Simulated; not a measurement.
# Se: energies, forces and stress near the listed structure

A set of self-consistent runs on Se under swapped elements, distortions that keep the symmetry, to map its energy surface near the listed cell.

Method: DFT PBEsol, scalar-relativistic, plane waves, PAW.

1 further run of the same task is left out (it didn't finish).

## Step 1: The system as given

It takes space group Im-3m (No. 229, cubic). Conventional cell: a = 3.407 Å, b = 3.407 Å, c = 3.407 Å, α = 90.00°, β = 90.00°, γ = 90.00°. Se (site symmetry m-3m) is surrounded by 8 Se at 2.95 Å.

Structure file:

```
Se
1.0
    -1.70345    1.70345    1.70345
     1.70345   -1.70345    1.70345
     1.70345    1.70345   -1.70345
Se
1
Direct
  0.00000 0.00000 0.00000
```

The structure comes from the Materials Project (structure only).

## Step 2: A distortion that keeps the symmetry

The change: strain xx, yy, zz, yz, xz, xy = +2.6, +2.6, +2.6, +0.0, +0.0, +0.0 %.

Input file input.yaml:

```yaml
crystal:
  lattice:
    - [-1.7478575203, 1.7478575203, 1.7478575203]
    - [1.7478575203, -1.7478575203, 1.7478575203]
    - [1.7478575203, 1.7478575203, -1.7478575203]
  atoms:
    - { symbol: Se, position: [0.0, 0.0, 0.0] }
basis:
  ecutwfc: 420
kpoints:
  mp_grid: { grid: [18, 18, 18] }
hamiltonian:
  xc: pbesol
scf:
  occupations: { method: gaussian, width: 0.1 }
output:
  forces: true
  stress: true
  eigenvalues: true
  write_density: true
  write_potential: true
  elf: true
  volumetric_format: npy
```

Started as:

```sh
$ dft run input.yaml --threads 1 --pin off --max-ram 1331MiB --backend cpu --events-out ev --progress --plain --runs-dir out
```

The log of the run:

```text
Warning: RAYON_NUM_THREADS=1 ignored (pool sized by the plan → 1); use --threads N
Engine: dft, x86_64-unknown-linux-gnu
Pseudopotentials: kind: paw
Pseudopotential: Se, paw, valence charge 16, recommended cutoff 420 eV (normal), Se.paw
Functional definition: PBEsol
  exchange = pbesol_x
  correlation = pbesol_c
Crystal: 1 atoms, lattice volume = 21.359 Å³
Basis set: ecut = 420 eV, 429 PW (Γ), exchange–correlation on 48×48×48 points (8 copies of the dense FFT grid, shifted against one another)
Bands: 12, of which v1, the nominal top of the filled ones, is band 8 counted from 1 (7 counted from 0)
Symmetry: 48 space group operations
Space group: Im-3m (ITA 229), of the structure as read, at distance tolerance 2.8e-5 Å
k-points: 195 of 5832
Non-local potential: Se, projectors of the file, l = 0: 2, l = 1: 2, l = 2: 3, l = 3: 1
PAW form: soft (Blöchl's): semilocal exchange-correlation on the pseudo side does not see the compensation charge
PAW frozen core: Se, regenerated for the run's functional, and the local potential with it (the file was generated under x = pbe(κ = 0.804, μ = 0.2195149727645171), c = pbe(β = 0.06672455060314922))
PAW one-centre angular grid: Se, 590 points (default); XC on 64 Gauss nodes
Initial density: superposition of atomic densities (neutral atoms: chi_scale 0, normalization atom), corrected by the library's trained network
Initial wavefunctions: pseudopotential atomic-orbital guess
Functional: x = pbesol(κ = 0.804, μ = 0.12345679012345678), c = pbesol(β = 0.046)
SCF iter   1: F=—  HF=-5423.700261 eV  |F-HF|=—  |Δ(HF+E_count)|=         —  Δρ=1.58e-3  dr2=3.23e-4  ethr=1.77e-3  ⟨swp⟩=5.1  Hψ=13817  notcnv=0
preconditioner: auto → Kerker (q_TF=auto, 2.600 Å⁻¹)  [metal: Δε(μ)=0.006 eV  Ē_g=14.626 eV  σ=0.100 eV  W_gap=0.03  n_scr=12 (ndim 8)  ℏωp=19.7 eV  f_vac=0.000  D(μ)=0.63/eV (n_scr^D=0)]
SCF iter   2: F=—  HF=-5423.700065 eV  |F-HF|=—  |Δ(HF+E_count)|=   1.96e-4  Δρ=1.08e-3  dr2=1.83e-4  ethr=2.02e-6  ⟨swp⟩=2.0  Hψ=5455  notcnv=0
SCF iter   3: F=—  HF=-5423.700125 eV  |F-HF|=—  |Δ(HF+E_count)|=   6.00e-5  Δρ=4.72e-4  dr2=3.73e-5  ethr=1.14e-6  ⟨swp⟩=2.4  Hψ=3876  notcnv=0
SCF iter   4: F=—  HF=-5423.700139 eV  |F-HF|=—  |Δ(HF+E_count)|=   1.36e-5  Δρ=9.97e-5  dr2=2.85e-6  ethr=2.33e-7  ⟨swp⟩=2.0  Hψ=3870  notcnv=0
iter 5 did not close the SCF: its close was put off for the readings that it lacked (scf_convergence_deferred on its scf_iter line)
SCF iter   5: F=-5423.700137 eV  HF=-5423.700137 eV  |F-HF|=2.61e-8  |Δ(HF+E_count)|=   1.63e-6  Δρ=3.04e-5  dr2=8.71e-8  ethr=1.78e-8  ⟨swp⟩=2.0  Hψ=3870  notcnv=0
SCF iter   6: F=-5423.700137 eV  HF=-5423.700137 eV  |F-HF|=2.82e-10  |Δ(HF+E_count)|=   3.76e-8  Δρ=3.52e-6  dr2=2.10e-9  ethr=5.44e-10  ⟨swp⟩=5.2  Hψ=12935  notcnv=0
SCF 1 converged in 6 iterations: F = -5423.700137 eV  dr2 = 2.10e-9
SCF converged after 6 iterations
Free energy (F): -5423.700137 eV
Harris-Foulkes:  -5423.700137 eV  (|F-HF|=2.82e-10)
Internal energy: -5423.696985 eV  (E = F + TS)
E sigma→0 (E₀):  -5423.698561 eV
Entropy (-TS):   -0.003152 eV (-3.152 meV/atom)
Fermi energy:    10.220673 eV
--- Per-component energies (eV) ---
  E_band       = -358.297867
  E_kinetic    = 115.620626
  E_local      = -2117.107671  (includes V_loc(G=0)·N_el)
  E_nonlocal   = -590.882478
  E_hartree    = 1057.565051
  E_xc         = -102.093548
  E_vxc        = -96.470993  (∫ρ·V_xc dr)
  E_paw        = -1868.980524  (= ΣΔE_a)
  E_vpaw       = 215.411448  (= ΣTr[D̂ρ^β])
  E_aug_tail   = -0.000593  (compensation charges beyond the density's cutoff)
  E_ewald      = -1918.826298
  E_core_change = 1.008450  (= ΣΔE_core)
  E_smearing   = -0.003152  (= −TS)
  E_closure    = 0.000000  (closes the sum)
  Σ components = -5423.700137   (vs F -5423.700137, Δ=0.00e0)
--- Forces (eV/Å), atoms counted from 1 ---
  atom   1  Se     0.00000000     0.00000000     0.00000000
  max |Σ_I F_I| component: 3.78e-31 eV/Å
--- Stress (GPa, compression-positive) ---
       -7.051603      -0.000000       0.000000
       -0.000000      -7.051603       0.000000
        0.000000      -0.000000      -7.051603
  P = ⅓ Tr σ = -7.0516 GPa (-70.516 kbar)
--- Band table (eV; the first three rows and the last of 195) ---
  k-point 0: bands = ["-38.2055", "-38.2055", "-38.2055", "-38.1995", "-38.1995", "-5.5295", "12.9080", "12.9080", "12.9080", "20.5447", "22.5494", "22.5494"]
  k-point 1: bands = ["-38.2056", "-38.2053", "-38.2051", "-38.1996", "-38.1996", "-5.4684", "12.5078", "12.7836", "12.8864", "20.8260", "22.2630", "22.4347"]
  k-point 2: bands = ["-38.2057", "-38.2049", "-38.2039", "-38.1998", "-38.1996", "-5.2868", "11.4971", "12.4520", "12.8236", "20.9410", "21.6191", "22.4986"]
  k-point 194: bands = ["-38.2064", "-38.2064", "-38.1931", "-38.1931", "-38.1931", "-0.2846", "7.1380", "7.1380", "7.1380", "14.4051", "14.4051", "32.4656"]
```

Run time: 9 s. Hardware: 1 thread of an x86-64 CPU, shared host; peak memory 0.34 GiB.

Axes a, b and c in the maps are those of this run's conventional cell (a, b, c = 3.496, 3.496, 3.496 Å).

Density in a lattice plane of the grid's cell (edges 3.50 and 3.50 Å, at 0.000 of the third edge), which holds Se.

Values in e/Å³, 12 rows by 12 columns:
```
22.07 11.41  2.20  0.66  0.26  0.13  0.09  0.13  0.26  0.66  2.20 11.39
 3.44  2.20  0.88  0.44  0.21  0.11  0.08  0.11  0.21  0.44  0.87  2.20
 0.80  0.66  0.44  0.26  0.15  0.10  0.08  0.10  0.15  0.26  0.44  0.66
 0.29  0.26  0.21  0.15  0.11  0.09  0.08  0.09  0.11  0.15  0.21  0.26
 0.14  0.13  0.11  0.10  0.09  0.09  0.09  0.09  0.09  0.10  0.11  0.13
 0.09  0.09  0.08  0.08  0.08  0.09  0.09  0.09  0.08  0.08  0.08  0.09
 0.14  0.13  0.11  0.10  0.09  0.09  0.09  0.09  0.09  0.10  0.11  0.13
 0.29  0.26  0.21  0.15  0.11  0.09  0.08  0.09  0.11  0.15  0.21  0.26
 0.80  0.66  0.44  0.26  0.15  0.10  0.08  0.10  0.15  0.26  0.44  0.66
 3.44  2.20  0.87  0.44  0.21  0.11  0.08  0.11  0.21  0.44  0.88  2.20
22.07 11.39  2.20  0.66  0.26  0.13  0.09  0.13  0.26  0.66  2.20 11.41
45.38 22.07  3.44  0.80  0.29  0.14  0.09  0.14  0.29  0.80  3.44 22.07
```
Columns run along the first of these edges and rows up along the second, over one cell in 12 and 12 even steps from the bottom left corner. Atoms in the plane (fractional): Se at (0.00, 0.00).

ELF in the same plane.

Ten even steps from ' ' (0.07) to '@' (0.78):
```
..::==##@@@@@@%%##==::      ::==##%%@@@@@@##==::
==++**%%@@@@@@%%**--..      ..--**%%@@@@@@%%**++
##%%%%@@@@@@%%##++--..      ..--++##%%@@@@@@%%%%
@@@@@@@@@@@@%%**==::..      ..::==**%%@@@@@@@@@@
@@@@@@@@%%##**==::..          ..::==**##%%@@@@@@
%%%%%%####++==::..              ..::==++####%%%%
****++++==--::..                  ..::--==++++**
----::::....                          ....::::--
                                                
                                                
                                                
----::::....                          ....::::--
****++++==--::..                  ..::--==++++**
%%%%%%####++==::..              ..::==++####%%%%
@@@@@@@@%%##**==::..          ..::==**##%%@@@@@@
@@@@@@@@@@@@%%**==::..      ..::==**%%@@@@@@@@@@
##%%%%@@@@@@%%##++--..      ..--++##%%@@@@@@%%%%
==++**%%@@@@@@%%**--..      ..--**%%@@@@@@%%**++
..::==##@@@@@@%%##==::      ::==##%%@@@@@@##==::
....--**%%@@@@%%##==::      ::==##%%@@@@%%**--..
```
Columns run along the first of these edges and rows up along the second, over one cell in 24 and 20 even steps from the bottom left corner. Atoms in the plane (fractional): Se at (0.00, 0.00).

Both are smooth fields of the valence electrons: close to the nuclei they are not physical.

The highest ELF values outside the cores: 0.79 in the shell around Se, 0.8 Å from Se.

## Step 3: Substitution of an element, cell strained: Se → O, first probe

The change: O takes all sites of Se, and lengths are scaled by 0.730 as a first guess of the size; strain xx, yy, zz, yz, xz, xy = +3.6, +3.6, +3.6, +0.0, +0.0, +0.0 %.

Input file input.yaml:

```yaml
crystal:
  lattice:
    - [-1.2881970723, 1.2881970723, 1.2881970723]
    - [1.2881970723, -1.2881970723, 1.2881970723]
    - [1.2881970723, 1.2881970723, -1.2881970723]
  atoms:
    - { symbol: O, position: [0.0, 0.0, 0.0] }
basis:
  ecutwfc: 420
kpoints:
  mp_grid: { grid: [10, 10, 10] }
hamiltonian:
  xc: pbesol
scf:
  occupations: { method: gaussian, width: 0.1 }
output:
  forces: true
  stress: true
  eigenvalues: true
```

Started as:

```sh
$ dft run input.yaml --threads 1 --pin off --max-ram 1331MiB --backend cpu --events-out ev --progress --plain --runs-dir out
```

The log of the run:

```text
[... 28 lines left out ...]
SCF 1 converged in 6 iterations: F = -555.792065 eV  dr2 = 7.35e-10
SCF converged after 6 iterations
Free energy (F): -555.792065 eV
Harris-Foulkes:  -555.792065 eV  (|F-HF|=5.51e-10)
Internal energy: -555.782031 eV  (E = F + TS)
E sigma→0 (E₀):  -555.787048 eV
Entropy (-TS):   -0.010034 eV (-10.034 meV/atom)
Fermi energy:    3.722865 eV
--- Per-component energies (eV) ---
  E_band       = -20.926423
  E_kinetic    = 164.482885
  E_local      = -254.855200  (includes V_loc(G=0)·N_el)
  E_nonlocal   = 48.713248
  E_hartree    = 71.196244
  E_xc         = -69.776297
  E_vxc        = -89.385462  (∫ρ·V_xc dr)
  E_paw        = -149.461468  (= ΣΔE_a)
  E_vpaw       = -32.276811  (= ΣTr[D̂ρ^β])
  E_aug_tail   = 0.001974  (compensation charges beyond the density's cutoff)
  E_ewald      = -366.118705
  E_core_change = 0.035288  (= ΣΔE_core)
  E_smearing   = -0.010034  (= −TS)
  E_closure    = 0.000000  (closes the sum)
  Σ components = -555.792065   (vs F -555.792065, Δ=0.00e0)
--- Forces (eV/Å), atoms counted from 1 ---
  atom   1  O      0.00000000     0.00000000    -0.00000000
  max |Σ_I F_I| component: 1.46e-32 eV/Å
--- Stress (GPa, compression-positive) ---
      -18.816774      -0.000000       0.000000
       -0.000000     -18.816774       0.000000
        0.000000      -0.000000     -18.816774
  P = ⅓ Tr σ = -18.8168 GPa (-188.168 kbar)
--- Band table (eV; the first three rows and the last of 47) ---
  k-point 0: bands = ["-16.6050", "5.4516", "5.4516", "5.4516", "20.6933", "38.6087", "38.6087"]
  k-point 1: bands = ["-16.3278", "4.7357", "5.2611", "5.4260", "21.2427", "35.6591", "36.5845"]
  k-point 2: bands = ["-15.5331", "2.9140", "4.7814", "5.3494", "22.4640", "31.2681", "33.8176"]
  k-point 46: bands = ["-10.3074", "1.1518", "1.1518", "1.1518", "20.8280", "20.8280", "37.8169"]
```

Wall time 1.5 s (1 thread of an x86-64 CPU, shared host); peak memory 0.26 GiB.

(Part 1 of 2 ends here.)
